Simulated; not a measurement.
# Si3BTe2: a closer look at a trial structure

This session takes a relaxed cell of Si3BTe2 and sets out to see whether it has a gap, which orbitals make up the states near it and how charge is shared, tighten the relaxation, compute its phonons and repeat the electronic structure at other levels of theory.

Program: an electronic-structure code. Level of theory: DFT PBE, scalar-relativistic, plane waves, PAW, unless a step names another level. These are calculated values, not measurements.

1 further run of the same task is left out (set aside as unsound or not needed).

## (1) The system as given

It takes space group Pmm2 (No. 25, orthorhombic). Conventional cell: a = 3.549 Å, b = 3.711 Å, c = 11.305 Å, α = 90.00°, β = 90.00°, γ = 90.00°. Si (site symmetry mm2) is surrounded by 2 B at 2.11 Å and 2 Si at 2.33 Å. Si (site symmetry mm2) has 2 Si at 2.33 Å and 2 Te at 2.53 Å as nearest neighbours. Around Si (site symmetry mm2) lie 2 B at 2.05 Å. Around B (site symmetry mm2) lie 4 Si at 2.05 to 2.11 Å. Around Te (site symmetry mm2) lie 2 Si at 2.58 Å. Te (site symmetry mm2) has 2 Si at 2.53 Å as nearest neighbours.

Coordinates:

```
Si B Te
1.0
     3.54868    0.00000    0.00000
     0.00000    3.71131    0.00000
     0.00000    0.00000   11.30460
Si B Te
3 1 2
Direct
  0.50000 0.00000 0.96846
  0.00000 0.00000 0.83544
  0.00000 0.50000 0.14848
  0.50000 0.50000 0.05743
  0.00000 0.00000 0.30747
  0.00000 0.50000 0.68271
```

It is the end of an earlier relaxation with the same method, from a database cell with other species swapped in; it needn't be the stable form of this composition. At a tolerance of 0.05 Å it has space group Pmm2 (No. 25); it has 24.81 Å³/atom, an uncorrected energy of +0.05 eV/atom over the elements.

## (2) Bands, states and charges

The input, input.yaml:

```yaml
crystal:
  lattice:
    - [3.5486804335, 0.0, 0.0]
    - [0.0, 3.711312449, 0.0]
    - [0.0, 0.0, 11.3045968717]
  atoms:
    - { symbol: Si, position: [0.5, 0.0, 0.9684647303] }
    - { symbol: Si, position: [0.0, 0.0, 0.8354444181] }
    - { symbol: Si, position: [0.0, 0.5, 0.1484794071] }
    - { symbol: B, position: [0.5, 0.5, 0.0574288842] }
    - { symbol: Te, position: [0.0, 0.0, 0.3074735148] }
    - { symbol: Te, position: [0.0, 0.5, 0.6827090456] }
basis:
  ecutwfc: 420
kpoints:
  mp_grid: { grid: [10, 10, 4] }
  band_path:
    path:
      - [[0.0, 0.0, 0.0], [0.5, 0.0, 0.0], [0.5, 0.5, 0.0], [0.0, 0.5, 0.0], [0.0, 0.0, 0.0], [0.0, 0.0, 0.5], [0.5, 0.0, 0.5], [0.5, 0.5, 0.5], [0.0, 0.5, 0.5], [0.0, 0.0, 0.5]]
      - [[0.5, 0.0, 0.0], [0.5, 0.0, 0.5]]
      - [[0.0, 0.5, 0.0], [0.0, 0.5, 0.5]]
      - [[0.5, 0.5, 0.0], [0.5, 0.5, 0.5]]
    npoints: 14
hamiltonian:
  xc: pbe
scf:
  occupations: { method: gaussian, width: 0.1 }
  n_extra_bands: 15
output:
  forces: true
  stress: true
  eigenvalues: true
  populations: true
  dos: { projected: true, de: 0.02, nscf_kmesh: { grid: [12, 12, 5] } }
  bader: true
  write_density: true
  write_potential: true
  elf: true
  volumetric_format: npy
```

On the command line:

```bash
$ dft run input.yaml --threads 1 --pin off --max-ram 2560MiB --backend cpu --events-out ev --progress --plain --runs-dir out
```

Output:

```text
Warning: RAYON_NUM_THREADS=1 ignored (pool sized by the plan → 1); use --threads N
scf.n_extra_bands = 15 over 24 filled bands (N_el = 47.0): the run solves 39 bands
Engine: dft, x86_64-unknown-linux-gnu
Pseudopotentials: kind: paw
Pseudopotential: Si, paw, valence charge 4, recommended cutoff 420 eV (normal), Si.paw
Pseudopotential: B, paw, valence charge 3, recommended cutoff 420 eV (normal), B.paw
Pseudopotential: Te, paw, valence charge 16, recommended cutoff 420 eV (normal), Te.paw
Functional definition: PBE
  parameter kappa = 0.804
  parameter beta = 0.06672455060314922
  exchange = pbe_x(kappa = kappa, mu = beta*pi^2/3)
  correlation = pbe_c(beta = beta)
Crystal: 6 atoms, lattice volume = 148.885 Å³
Basis set: ecut = 420 eV, 2911 PW (Γ), exchange–correlation on 48×50×160 points (8 copies of the dense FFT grid, shifted against one another)
Bands: 39, of which v1, the nominal top of the filled ones, is band 24 counted from 1 (23 counted from 0)
Symmetry: 4 space group operations
Space group: Pmm2 (ITA 25), of the structure as read, at distance tolerance 5.3e-5 Å
k-points: 108 of 400 (time reversal used)
Non-local potential: Si, projectors of the file, l = 0: 2, l = 1: 2, l = 2: 2
Non-local potential: B, projectors of the file, l = 0: 2, l = 1: 2, l = 2: 1
Non-local potential: Te, projectors of the file, l = 0: 2, l = 1: 2, l = 2: 2, l = 3: 2
PAW form: soft (Blöchl's): semilocal exchange-correlation on the pseudo side does not see the compensation charge
PAW one-centre angular grid: Si, 110 points (default); XC on 64 Gauss nodes
PAW one-centre angular grid: B, 110 points (default); XC on 64 Gauss nodes
PAW one-centre angular grid: Te, 590 points (default); XC on 64 Gauss nodes
Initial density: superposition of atomic densities (neutral atoms: chi_scale 0, normalization atom), corrected by the library's trained network
Initial wavefunctions: pseudopotential atomic-orbital guess
Functional: x = pbe(κ = 0.804, μ = 0.2195149727645171), c = pbe(β = 0.06672455060314922)
SCF iter   1: F=—  HF=-16022.967495 eV  |F-HF|=—  |Δ(HF+E_count)|=         —  Δρ=2.70e-3  dr2=4.03e-2  ethr=1.77e-3  ⟨swp⟩=7.7  Hψ=22039  notcnv=0  defer=205
preconditioner: auto → LDOS  [metal: Δε(μ)=0.067 eV  Ē_g=10.647 eV  σ=0.100 eV  W_gap=0.36  n_scr=28 (ndim 8)  ℏωp=15.8 eV  f_vac=0.078  D(μ)=1.00/eV (n_scr^D=2)  β→1.0]
SCF iter   2: F=—  HF=-16022.968541 eV  |F-HF|=—  |Δ(HF+E_count)|=   1.05e-3  Δρ=1.50e-3  dr2=2.53e-2  ethr=8.58e-5  ⟨swp⟩=2.5  Hψ=6925  notcnv=0  defer=303
SCF iter   3: F=—  HF=-16022.965664 eV  |F-HF|=—  |Δ(HF+E_count)|=   2.88e-3  Δρ=7.21e-4  dr2=4.38e-3  ethr=5.38e-5  ⟨swp⟩=2.1  Hψ=4058  notcnv=0  defer=303
SCF iter   4: F=—  HF=-16022.965052 eV  |F-HF|=—  |Δ(HF+E_count)|=   6.11e-4  Δρ=1.62e-4  dr2=2.09e-4  ethr=9.33e-6  ⟨swp⟩=2.0  Hψ=3781  notcnv=0  defer=303
SCF iter   5: F=—  HF=-16022.965031 eV  |F-HF|=—  |Δ(HF+E_count)|=   2.11e-5  Δρ=4.80e-5  dr2=8.22e-6  ethr=4.44e-7  ⟨swp⟩=2.0  Hψ=3944  notcnv=0  defer=303
SCF iter   6: F=—  HF=-16022.965079 eV  |F-HF|=—  |Δ(HF+E_count)|=   4.72e-5  Δρ=1.68e-5  dr2=4.97e-7  ethr=1.75e-8  ⟨swp⟩=2.5  Hψ=5926  notcnv=0  defer=292
SCF iter   7: F=-16022.965079 eV  HF=-16022.965079 eV  |F-HF|=3.58e-9  |Δ(HF+E_count)|=   2.53e-7  Δρ=5.70e-6  dr2=6.47e-8  ethr=2.13e-10  ⟨swp⟩=16.4  Hψ=33799  notcnv=0
SCF 1 converged in 7 iterations: F = -16022.965079 eV  dr2 = 6.47e-8
NSCF: frozen V_eff on 172 k-points
NSCF: frozen V_eff on 147 k-points
SCF converged after 7 iterations
Free energy (F): -16022.965079 eV
Harris-Foulkes:  -16022.965079 eV  (|F-HF|=3.58e-9)
Internal energy: -16022.957320 eV  (E = F + TS)
E sigma→0 (E₀):  -16022.961200 eV
Entropy (-TS):   -0.007759 eV (-1.293 meV/atom)
Fermi energy:    6.765632 eV
--- Per-component energies (eV) ---
  E_band       = -576.450993
  E_kinetic    = 527.850724
  E_local      = -3409.262602  (includes V_loc(G=0)·N_el)
  E_nonlocal   = -531.592506
  E_hartree    = 1995.743081
  E_xc         = -445.047709
  E_vxc        = -384.939546  (∫ρ·V_xc dr)
  E_paw        = -10941.343641  (= ΣΔE_a)
  E_vpaw       = -769.996692  (= ΣTr[D̂ρ^β])
  E_aug_tail   = -0.000316  (compensation charges beyond the density's cutoff)
  E_ewald      = -3219.304352
  E_smearing   = -0.007759  (= −TS)
  E_closure    = 0.000000  (closes the sum)
  Σ components = -16022.965079   (vs F -16022.965079, Δ=0.00e0)
--- Forces (eV/Å), atoms counted from 1 ---
  atom   1  Si     0.00000000     0.00000000    -0.00212840
  atom   2  Si     0.00000000     0.00000000     0.00304673
  atom   3  Si     0.00000000     0.00000000    -0.00358701
  atom   4  B      0.00000000     0.00000000     0.00225749
  atom   5  Te     0.00000000     0.00000000     0.00050040
  atom   6  Te     0.00000000     0.00000000    -0.00010331
  max |Σ_I F_I| component: 1.41e-5 eV/Å
--- Stress (GPa, compression-positive) ---
        0.008915       0.000000       0.000000
        0.000000       0.006639       0.000000
        0.000000       0.000000       0.016596
  P = ⅓ Tr σ = 0.0107 GPa (0.107 kbar)
--- Band table (eV; the first three rows and the last of 108) ---
  k-point 0: bands = ["-30.6708", "-30.6688", "-30.6127", "-30.5815", "-30.5725", "-30.2548", "-30.2422", "-30.2350", "-30.2153", "-30.2074", "-6.6240", "-6.1401", "-4.3058", "-1.7216", "1.0631", "3.6030", "3.6218", "4.2205", "4.3287", "5.3187", "5.5203", "5.6589", "7.0899", "7.7588", "7.9607", "8.0280", "8.7672", "9.1318", "9.4608", "10.2719", "10.8649", "11.2132", "12.5969", "12.7203", "13.4473", "13.7762", "14.7986", "14.8899", "15.5032"]
  k-point 1: bands = ["-30.6708", "-30.6688", "-30.6127", "-30.5815", "-30.5725", "-30.2548", "-30.2422", "-30.2350", "-30.2153", "-30.2074", "-6.6180", "-6.1521", "-4.2866", "-1.7708", "1.2103", "3.3229", "3.6067", "4.2214", "4.3172", "5.5345", "5.6186", "5.6518", "7.1186", "7.7554", "7.9152", "7.9985", "8.6711", "9.0933", "9.3751", "10.0085", "11.2875", "11.4898", "12.6382", "12.6725", "13.4272", "13.8702", "14.7198", "14.7425", "14.8943"]
  k-point 2: bands = ["-30.6708", "-30.6688", "-30.6127", "-30.5815", "-30.5725", "-30.2548", "-30.2422", "-30.2350", "-30.2153", "-30.2074", "-6.6116", "-6.1644", "-4.2671", "-1.8184", "1.3823", "3.0410", "3.6106", "4.2222", "4.3059", "5.5486", "5.6447", "5.8971", "7.1490", "7.7374", "7.8549", "7.9673", "8.5630", "9.0564", "9.3092", "9.9119", "11.3626", "12.1138", "12.5577", "12.6816", "13.3874", "13.7844", "14.6064", "14.6415", "14.6789"]
  k-point 107: bands = ["-30.6719", "-30.6578", "-30.6196", "-30.5766", "-30.5648", "-30.2452", "-30.2419", "-30.2370", "-30.2115", "-30.2037", "-4.2727", "-3.8048", "-1.5582", "-1.1804", "-0.9459", "-0.5656", "1.9149", "2.4403", "2.9352", "3.0227", "3.3513", "3.5984", "3.8440", "4.1127", "7.4110", "8.2136", "8.3809", "9.1911", "9.4557", "9.5490", "11.1229", "11.8965", "12.8186", "13.3378", "14.3501", "15.5314", "15.9110", "15.9880", "16.4698"]
--- Löwdin populations: 6 sites ---
  site symbol       q [e]
     0     Si      3.6806
     1     Si      3.9082
     2     Si      3.5668
     3      B      3.7908
     4     Te     15.9308
     5     Te     15.8769
  spilling = 0.005233 (of n_electrons = 47.000000)
--- Bader charges: 6 sites ---
  site symbol  charge [e]  shift [e]
     0     Si      0.7568     0.0151
     1     Si      0.1779     0.0090
     2     Si      1.0737     0.0270
     3      B     -1.1814     0.0292
     4     Te     -0.4164     0.0015
     5     Te     -0.4106     0.0024
  estimated error of the sums over rays = 5.3e-4 e
```

Wall time 2.3 min (1 thread of Intel Xeon 6975P-C (Granite Rapids), shared host); peak memory 0.94 GiB.

Site by site:

| atom | Löwdin electrons | Bader charge (e) | Bader volume (Å³) |
| --- | --- | --- | --- |
| Si1 | 3.68 | +0.76 | 15.0 |
| Si2 | 3.91 | +0.18 | 18.3 |
| Si3 | 3.57 | +1.07 | 13.6 |
| B4 | 3.79 | -1.18 | 15.4 |
| Te5 | 15.93 | -0.42 | 42.4 |
| Te6 | 15.88 | -0.41 | 41.9 |

The Löwdin counts miss 0.25 of the 47 electrons, which the atomic orbitals do not span, so they are no charges.

From bands.tsv, the levels nearest the Fermi level at the path's corners, in eV from the Fermi level:

```
point  band 21  band 22  band 23  band 24  band 25  band 26  band 27  band 28
    Γ    -1.25    -1.11     0.32     0.99     1.20     1.26     2.00     2.37
    X    -1.79    -1.63    -1.32    -1.13     1.57     2.55     2.79     2.89
    S    -3.31    -3.07    -2.94    -2.66     0.30     1.06     1.70     2.61
    Y    -1.46    -0.53     0.70     1.08     1.39     1.94     2.79     2.89
    Γ    -1.25    -1.11     0.32     0.99     1.20     1.26     2.00     2.37
    Z    -1.12    -0.87     0.38     0.97     1.09     1.20     1.80     2.29
    U    -1.94    -1.63    -1.32    -1.01     1.94     2.48     2.62     2.94
    R    -3.41    -3.17    -2.92    -2.65     0.65     1.45     1.61     2.42
    T    -1.46    -0.52     0.70     0.88     1.08     1.22     3.03     3.58
    Z    -1.12    -0.87     0.38     0.97     1.09     1.20     1.80     2.29
    X    -1.79    -1.63    -1.32    -1.13     1.57     2.55     2.79     2.89
    U    -1.94    -1.63    -1.32    -1.01     1.94     2.48     2.62     2.94
    Y    -1.46    -0.53     0.70     1.08     1.39     1.94     2.79     2.89
    T    -1.46    -0.52     0.70     0.88     1.08     1.22     3.03     3.58
    S    -3.31    -3.07    -2.94    -2.66     0.30     1.06     1.70     2.61
    R    -3.41    -3.17    -2.92    -2.65     0.65     1.45     1.61     2.42
```

Counts of states by energy window (eV from the Fermi level), total and by projection:

```csv
from,to,total,Si 3s,Si 3p,B 2p,Te 5p
-8,-7,1.28,0.48,0.30,0.16,0.16
-7,-6,1.51,0.45,0.41,0.19,0.27
-6,-5,1.27,0.26,0.39,0.14,0.30
-5,-4,2.71,0.11,1.12,0.26,1.06
-4,-3,3.90,0.13,1.30,0.36,1.91
-3,-2,4.45,0.12,1.47,0.70,2.04
-2,-1,3.09,0.08,0.98,0.61,1.35
-1,0,1.51,0.04,0.43,0.21,0.78
0,1,1.19,0.08,0.21,0.05,0.79
1,2,2.20,0.26,0.82,0.11,0.64
2,3,3.77,0.42,1.49,0.25,0.85
3,4,3.59,0.42,1.20,0.31,0.61
4,5,3.68,0.23,1.36,0.24,0.31
5,6,3.51,0.14,1.08,0.28,0.13
```

Below -8 eV lie 27 or so more states.

Density in a lattice plane of the grid's cell (edges 3.55 and 11.30 Å, at 0.500 of the third edge), which holds Si and B and Te.

Ten even steps from '0' (0.00 e/Å³) to '9' (14.52 e/Å³):
```
00000000
00000000
00000000
00000000
10000000
94000004
62000002
00000000
00000000
00000000
00000000
00000000
00000000
00000000
00000000
00000000
00000000
00000000
00000000
00000000
```
Columns run along the first of these edges and rows up along the second, over one cell in 8 and 20 even steps from the bottom left corner. Atoms in the plane (fractional): Si at (0.00, 0.15), B at (0.50, 0.06), Te at (0.00, 0.68).

ELF in the same plane.

Ten even steps from ' ' (0.00) to '@' (0.94):
```
    ..==++==..  
        ..      
....          ..
++==--..  ..--==
--==++==..==++==
  ..++**::**++..
  ::****::****::
****##++..++##**
%%##**::  ::**##
..              
                
                
                
::....      ....
++==::      ::==
--==++--::--++==
++==@@%%**%%@@==
--%%@@%%--%%@@%%
==####--  --####
  ..==******==..
```
Columns run along the first of these edges and rows up along the second, over one cell in 8 and 20 even steps from the bottom left corner. Atoms in the plane (fractional): Si at (0.00, 0.15), B at (0.50, 0.06), Te at (0.00, 0.68).

Both are smooth fields of the valence electrons: close to the nuclei they are not physical.

The highest ELF values outside the cores: 0.95 on the Si–Si line, 1.0 Å from Si; 0.95 on the Si–B line, 0.9 Å from Si; 0.87 on the Si–Te line, 1.1 Å from Si.

(Continued in part 2 of 4.)
